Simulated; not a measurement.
# GaH6OPSi: one molecule under many settings

Aim: run GaH6OPSi under a spread of inputs, and see what each costs and gives.

Computed with an electronic-structure code, Gaussian basis. Level: the settings change from run to run.

## Step 1: The molecule

An earlier PBE0-D4 in a triple-zeta def2 set relaxation fixed the geometry.

10 atoms, charge 0, spin multiplicity 1.

Atoms are counted from 1 here; the program's logs count them from 0.

Bond lengths: O1–P2 1.729 Å, O1–H5 0.962 Å, P2–Si3 2.287 Å, P2–H6 1.421 Å, Si3–Ga4 2.433 Å, Si3–H7 1.489 Å, Si3–H8 1.489 Å, Ga4–H9 1.569 Å, Ga4–H10 1.574 Å. Angles: P2–O1–H5 111.6°, O1–P2–Si3 90.8°, O1–P2–H6 95.9°, Si3–P2–H6 95.0°, P2–Si3–Ga4 84.6°, P2–Si3–H7 108.6°, P2–Si3–H8 110.2°, Ga4–Si3–H7 120.1°, Ga4–Si3–H8 122.0°, H7–Si3–H8 107.8°, Si3–Ga4–H9 119.7°, Si3–Ga4–H10 118.2°, H9–Ga4–H10 121.0°.

Geometry (Å):

```
O    -0.3533    1.3089   -0.6254
P    -1.0607   -0.0871   -1.3603
Si    0.0467   -1.4552    0.0998
Ga    0.9999    0.6134    0.9541
H    -0.1054    1.9672   -1.2812
H    -2.2665   -0.0533   -0.6085
H     0.8928   -2.3994   -0.6815
H    -0.9266   -2.2610    0.8877
H     0.3863    1.2802    2.2352
H     2.3868    1.0863    0.3802
```

## Step 2: revPBE/6-31G

Set apart from the defaults: charge -1, multiplicity 2, atoms shaken by 0.03 Å, a point charge of 2.00 e beside it, high accuracy.

in.yaml

```yaml
crystal:
  periodic: [false, false, false]
  atoms:
    - {symbol: O, position_ang: [-0.387950, 1.259749, -0.651005]}
    - {symbol: P, position_ang: [-1.068327, -0.037035, -1.395989]}
    - {symbol: Si, position_ang: [0.041658, -1.419049, 0.072151]}
    - {symbol: Ga, position_ang: [0.996564, 0.623522, 0.923027]}
    - {symbol: H, position_ang: [-0.109114, 2.015855, -1.303909]}
    - {symbol: H, position_ang: [-2.311888, -0.053706, -0.615403]}
    - {symbol: H, position_ang: [0.852583, -2.391888, -0.696659]}
    - {symbol: H, position_ang: [-0.930845, -2.250528, 0.926601]}
    - {symbol: H, position_ang: [0.384444, 1.209209, 2.232930]}
    - {symbol: H, position_ang: [2.393308, 1.097225, 0.387719]}
basis:
  gaussian: {orbitals: 6-31G, point_charges: [{charge: 2.00, position_ang: [5.636, -0.839, 0.161]}]}
total_charge: -1
magnetization: {spin_polarized: true, initial_magnetization: 1}
hamiltonian: {xc: {name: revPBE}}
accuracy: high
output: {forces: true}
```

Launch:

```console
$ dft run in.yaml --threads 2 --pin off --events-out ev --progress --plain --max-ram 31744MiB --backend cpu
```

The program printed, shortened:

```text
Functional definition: revPBE
  name "revPBE"
  cite "Zhang & Yang, Phys. Rev. Lett. 80, 890 (1998) doi:10.1103/PhysRevLett.80.890"
  cite "Perdew, Burke & Ernzerhof, Phys. Rev. Lett. 77, 3865 (1996) doi:10.1103/PhysRevLett.77.3865"
[...]
1717 factors; integrals over basis functions are off by at most 1.6e-8 eV
[...]
mean field -71674.15582544 eV, -2633.9766440970 hartree, gradient 5.3e-8 eV, S^2 0.751025; 1 other end points of the search recorded, 0 dependent functions left out
[...]
reference -71674.15583135 eV, -2633.9766443145 hartree; 38, 37 occupied and 38, 39 virtual orbitals, 1717 factors
Total energy: -71674.15583135 eV, -2633.9766443145 hartree
Atom 0 at    -0.387950     1.259749    -0.651005 Å, force     3.509635     6.139756     1.243191 eV/Å
Atom 1 at    -1.068327    -0.037035    -1.395989 Å, force    -3.490029    -4.464438    -3.340676 eV/Å
Atom 2 at     0.041658    -1.419049     0.072151 Å, force     0.009664    -0.394780     1.091196 eV/Å
Atom 3 at     0.996564     0.623522     0.923027 Å, force     1.246879    -0.842504     0.536614 eV/Å
Atom 4 at    -0.109114     2.015855    -1.303909 Å, force    -0.668299    -1.032577     1.281107 eV/Å
Atom 5 at    -2.311888    -0.053706    -0.615403 Å, force    -0.104732     0.000450    -0.206175 eV/Å
Atom 6 at     0.852583    -2.391888    -0.696659 Å, force     0.469373    -0.589479    -0.488866 eV/Å
Atom 7 at    -0.930845    -2.250528     0.926601 Å, force     0.213994     0.129966    -0.160073 eV/Å
Atom 8 at     0.384444     1.209209     2.232930 Å, force     0.152609     0.118912     0.223370 eV/Å
Atom 9 at     2.393308     1.097225     0.387719 Å, force     0.509042     0.515367    -0.609833 eV/Å
Dipole moment:    -1.777001     0.393645    -1.001493 e Å
```

Wall time 7.5 s (2 threads of AMD EPYC 7R13, shared host).

Largest force 7.181 eV/Å, ⟨S²⟩ 0.751.

## Step 3: wB97X/cc-pVTZ-DK

Options: atoms shaken by 0.15 Å, the search for lower states set to light.

in.yaml

```yaml
crystal:
  periodic: [false, false, false]
  atoms:
    - {symbol: O, position_ang: [-0.415619, 1.291410, -0.642566]}
    - {symbol: P, position_ang: [-1.002318, 0.061847, -1.339844]}
    - {symbol: Si, position_ang: [0.239591, -1.405640, -0.026411]}
    - {symbol: Ga, position_ang: [0.811487, 0.801824, 1.014609]}
    - {symbol: H, position_ang: [-0.397456, 1.948811, -1.279942]}
    - {symbol: H, position_ang: [-2.303340, 0.070388, -0.638414]}
    - {symbol: H, position_ang: [1.049637, -2.187730, -0.660874]}
    - {symbol: H, position_ang: [-0.803068, -2.401880, 1.115857]}
    - {symbol: H, position_ang: [0.395013, 1.291449, 2.362322]}
    - {symbol: H, position_ang: [2.321360, 1.132997, 0.150622]}
basis:
  gaussian: {orbitals: cc-pVTZ-DK}
hamiltonian: {xc: {name: wB97X}}
scf: {lower_state_search: light}
output: {forces: true}
```

Launched as before.

The program printed, shortened:

```text
Functional definition: wB97X
  name "wB97X"
  cite "Chai & Head-Gordon, J. Chem. Phys. 128, 084106 (2008) doi:10.1063/1.2834918"
  cite "Becke, J. Chem. Phys. 107, 8554 (1997) doi:10.1063/1.475007"
[...]
  # The coefficients of nought are those of the uniform gas.
[...]
      + exact_x_lr(omega)
[...]
      + integral(e_c_pw_opposite_spin*poly(b97_u_opposite, 1, cos1, cos2, cos3, cos4))
1478 factors; their error is unknown
332 factors; integrals over basis functions are off by at most 1.7e-5 eV
[...]
mean field -72247.43857107 eV, -2655.0443964139 hartree, gradient 6.4e-5 eV, S^2 0.000000; 0 other end points of the search recorded, 0 dependent functions left out
[...]
reference -72247.43852959 eV, -2655.0443948899 hartree; 37, 37 occupied and 188, 188 virtual orbitals, 1478 factors
Total energy: -72247.43852959 eV, -2655.0443948899 hartree
Relativity: scalar
Atom 0 at    -0.415619     1.291410    -0.642566 Å, force     2.082316     3.895749     4.027743 eV/Å
Atom 1 at    -1.002318     0.061847    -1.339844 Å, force    -3.723415    -6.388708    -2.608493 eV/Å
Atom 2 at     0.239591    -1.405640    -0.026411 Å, force    -5.623820     2.693919     5.268432 eV/Å
Atom 3 at     0.811487     0.801824     1.014609 Å, force     2.842020    -1.330732    -1.798797 eV/Å
Atom 4 at    -0.397456     1.948811    -1.279942 Å, force     0.567151     2.662912    -1.288586 eV/Å
Atom 5 at    -2.303340     0.070388    -0.638414 Å, force     0.896360    -0.522639    -0.430738 eV/Å
Atom 6 at     1.049637    -2.187730    -0.660874 Å, force     3.247236    -3.132519    -2.694759 eV/Å
Atom 7 at    -0.803068    -2.401880     1.115857 Å, force     1.631299     1.457006    -2.106896 eV/Å
Atom 8 at     0.395013     1.291449     2.362322 Å, force    -0.388215     0.533705     0.513021 eV/Å
Atom 9 at     2.321360     1.132997     0.150622 Å, force    -1.530931     0.131306     1.119075 eV/Å
Dipole moment:    -0.195071     0.359437    -0.206393 e Å
```

Wall time 15 s (2 threads of AMD EPYC 7R13, shared host); peak memory 0.9 GiB.

Largest force 8.163 eV/Å, dipole 2.20 D.

## Step 4: LC-wPBE/aug-cc-pVDZ

Options: atoms shaken by 0.08 Å.

in.yaml

```yaml
crystal:
  periodic: [false, false, false]
  atoms:
    - {symbol: O, position_ang: [-0.342248, 1.483434, -0.425982]}
    - {symbol: P, position_ang: [-1.188831, -0.067163, -1.402189]}
    - {symbol: Si, position_ang: [0.050838, -1.442678, 0.138384]}
    - {symbol: Ga, position_ang: [1.043782, 0.562509, 1.022083]}
    - {symbol: H, position_ang: [-0.086849, 1.874426, -1.245145]}
    - {symbol: H, position_ang: [-2.237324, 0.042148, -0.527380]}
    - {symbol: H, position_ang: [0.983030, -2.441778, -0.669382]}
    - {symbol: H, position_ang: [-0.926986, -2.246018, 0.968038]}
    - {symbol: H, position_ang: [0.332486, 1.298666, 2.313691]}
    - {symbol: H, position_ang: [2.381160, 1.112270, 0.450440]}
basis:
  gaussian: {orbitals: aug-cc-pVDZ}
hamiltonian: {xc: {name: LC-wPBE}}
output: {forces: true}
```

The command is unchanged.

The program printed, shortened:

```text
Functional definition: LC-wPBE
  name "LC-wPBE"
  cite "Vydrov & Scuseria, J. Chem. Phys. 125, 234109 (2006) doi:10.1063/1.2409292"
  cite "Heyd & Scuseria, J. Chem. Phys. 120, 7274 (2004) doi:10.1063/1.1668634"
  cite "Ernzerhof & Perdew, J. Chem. Phys. 109, 3313 (1998) doi:10.1063/1.476928"
  cite "Perdew, Burke & Ernzerhof, Phys. Rev. Lett. 77, 3865 (1996) doi:10.1103/PhysRevLett.77.3865"
  parent pbe
[...]
1650 factors; their error is unknown
785 factors; integrals over basis functions are off by at most 1.9e-5 eV
[...]
mean field -71674.46424317 eV, -2633.9879782398 hartree, gradient 1.9e-5 eV, S^2 0.000000; 0 other end points of the search recorded, 0 dependent functions left out
[...]
reference -71674.46424319 eV, -2633.9879782404 hartree; 37, 37 occupied and 130, 130 virtual orbitals, 1650 factors
Total energy: -71674.46424319 eV, -2633.9879782404 hartree
Atom 0 at    -0.342248     1.483434    -0.425982 Å, force    -1.570758    -2.849066    -0.910818 eV/Å
Atom 1 at    -1.188831    -0.067163    -1.402189 Å, force     2.551284     1.030205     1.760420 eV/Å
Atom 2 at     0.050838    -1.442678     0.138384 Å, force     0.331976    -0.477358    -1.000073 eV/Å
Atom 3 at     1.043782     0.562509     1.022083 Å, force    -0.949605     1.063771     0.439667 eV/Å
Atom 4 at    -0.086849     1.874426    -1.245145 Å, force     0.899987     1.207526    -0.683757 eV/Å
Atom 5 at    -2.237324     0.042148    -0.527380 Å, force    -1.256816    -0.076471     0.692059 eV/Å
Atom 6 at     0.983030    -2.441778    -0.669382 Å, force    -0.940997     0.815232     0.625921 eV/Å
Atom 7 at    -0.926986    -2.246018     0.968038 Å, force     0.176176     0.127598    -0.290779 eV/Å
Atom 8 at     0.332486     1.298666     2.313691 Å, force     0.600316    -0.680982    -0.709549 eV/Å
Atom 9 at     2.381160     1.112270     0.450440 Å, force     0.158436    -0.160456     0.076909 eV/Å
Dipole moment:    -0.225584    -0.212736    -0.379944 e Å
```

Run time: 5.5 s. Hardware: 2 threads of AMD EPYC 7R13, shared host.

Largest force 3.378 eV/Å, dipole 2.36 D.

## Step 5: B97/aug-cc-pVTZ

Set apart from the defaults: charge +1, multiplicity 2, density fitting with def2-universal-jkfit, high accuracy.

in.yaml

```yaml
crystal:
  periodic: [false, false, false]
  atoms:
    - {symbol: O, position_ang: [-0.353329, 1.308898, -0.625393]}
    - {symbol: P, position_ang: [-1.060746, -0.087080, -1.360263]}
    - {symbol: Si, position_ang: [0.046692, -1.455173, 0.099786]}
    - {symbol: Ga, position_ang: [0.999891, 0.613408, 0.954120]}
    - {symbol: H, position_ang: [-0.105389, 1.967165, -1.281231]}
    - {symbol: H, position_ang: [-2.266501, -0.053332, -0.608515]}
    - {symbol: H, position_ang: [0.892802, -2.399368, -0.681533]}
    - {symbol: H, position_ang: [-0.926553, -2.261047, 0.887660]}
    - {symbol: H, position_ang: [0.386335, 1.280207, 2.235189]}
    - {symbol: H, position_ang: [2.386780, 1.086323, 0.380189]}
basis:
  gaussian: {orbitals: aug-cc-pVTZ, fitting: {mean_field: def2-universal-jkfit}}
total_charge: 1
magnetization: {spin_polarized: true, initial_magnetization: 1}
hamiltonian: {xc: {name: B97}}
accuracy: high
```

Launch:

```console
$ dft run in.yaml --threads 2 --pin off --events-out ev --progress --plain --max-ram 31744MiB --backend cuda --devices 0, --max-vram 18GiB
```

The program printed, shortened:

```text
Functional definition: B97
  name "B97"
  cite "Becke, J. Chem. Phys. 107, 8554 (1997) doi:10.1063/1.475007"
[...]
      + integral(e_c_pw_opposite_spin*poly(b97_u_opposite, cos0, cos1, cos2))
707 factors; integrals over basis functions are off by at most 1.1e0 eV
[...]
mean field -71677.84358973 eV, -2634.1121669351 hartree, gradient 3.9e-8 eV, S^2 0.758137; 2 other end points of the search recorded, 0 dependent functions left out
reference -71677.84359482 eV, -2634.1121671222 hartree; 37, 36 occupied and 306, 307 virtual orbitals, 707 factors
Total energy: -71677.84359482 eV, -2634.1121671222 hartree
```

It took 8 s on 1 × H100 (card shared with other runs) with 2 threads of AMD EPYC 7R13, shared host; peak host memory 1.6 GiB.

⟨S²⟩ 0.758.

(Part 1 of 2 ends here.)
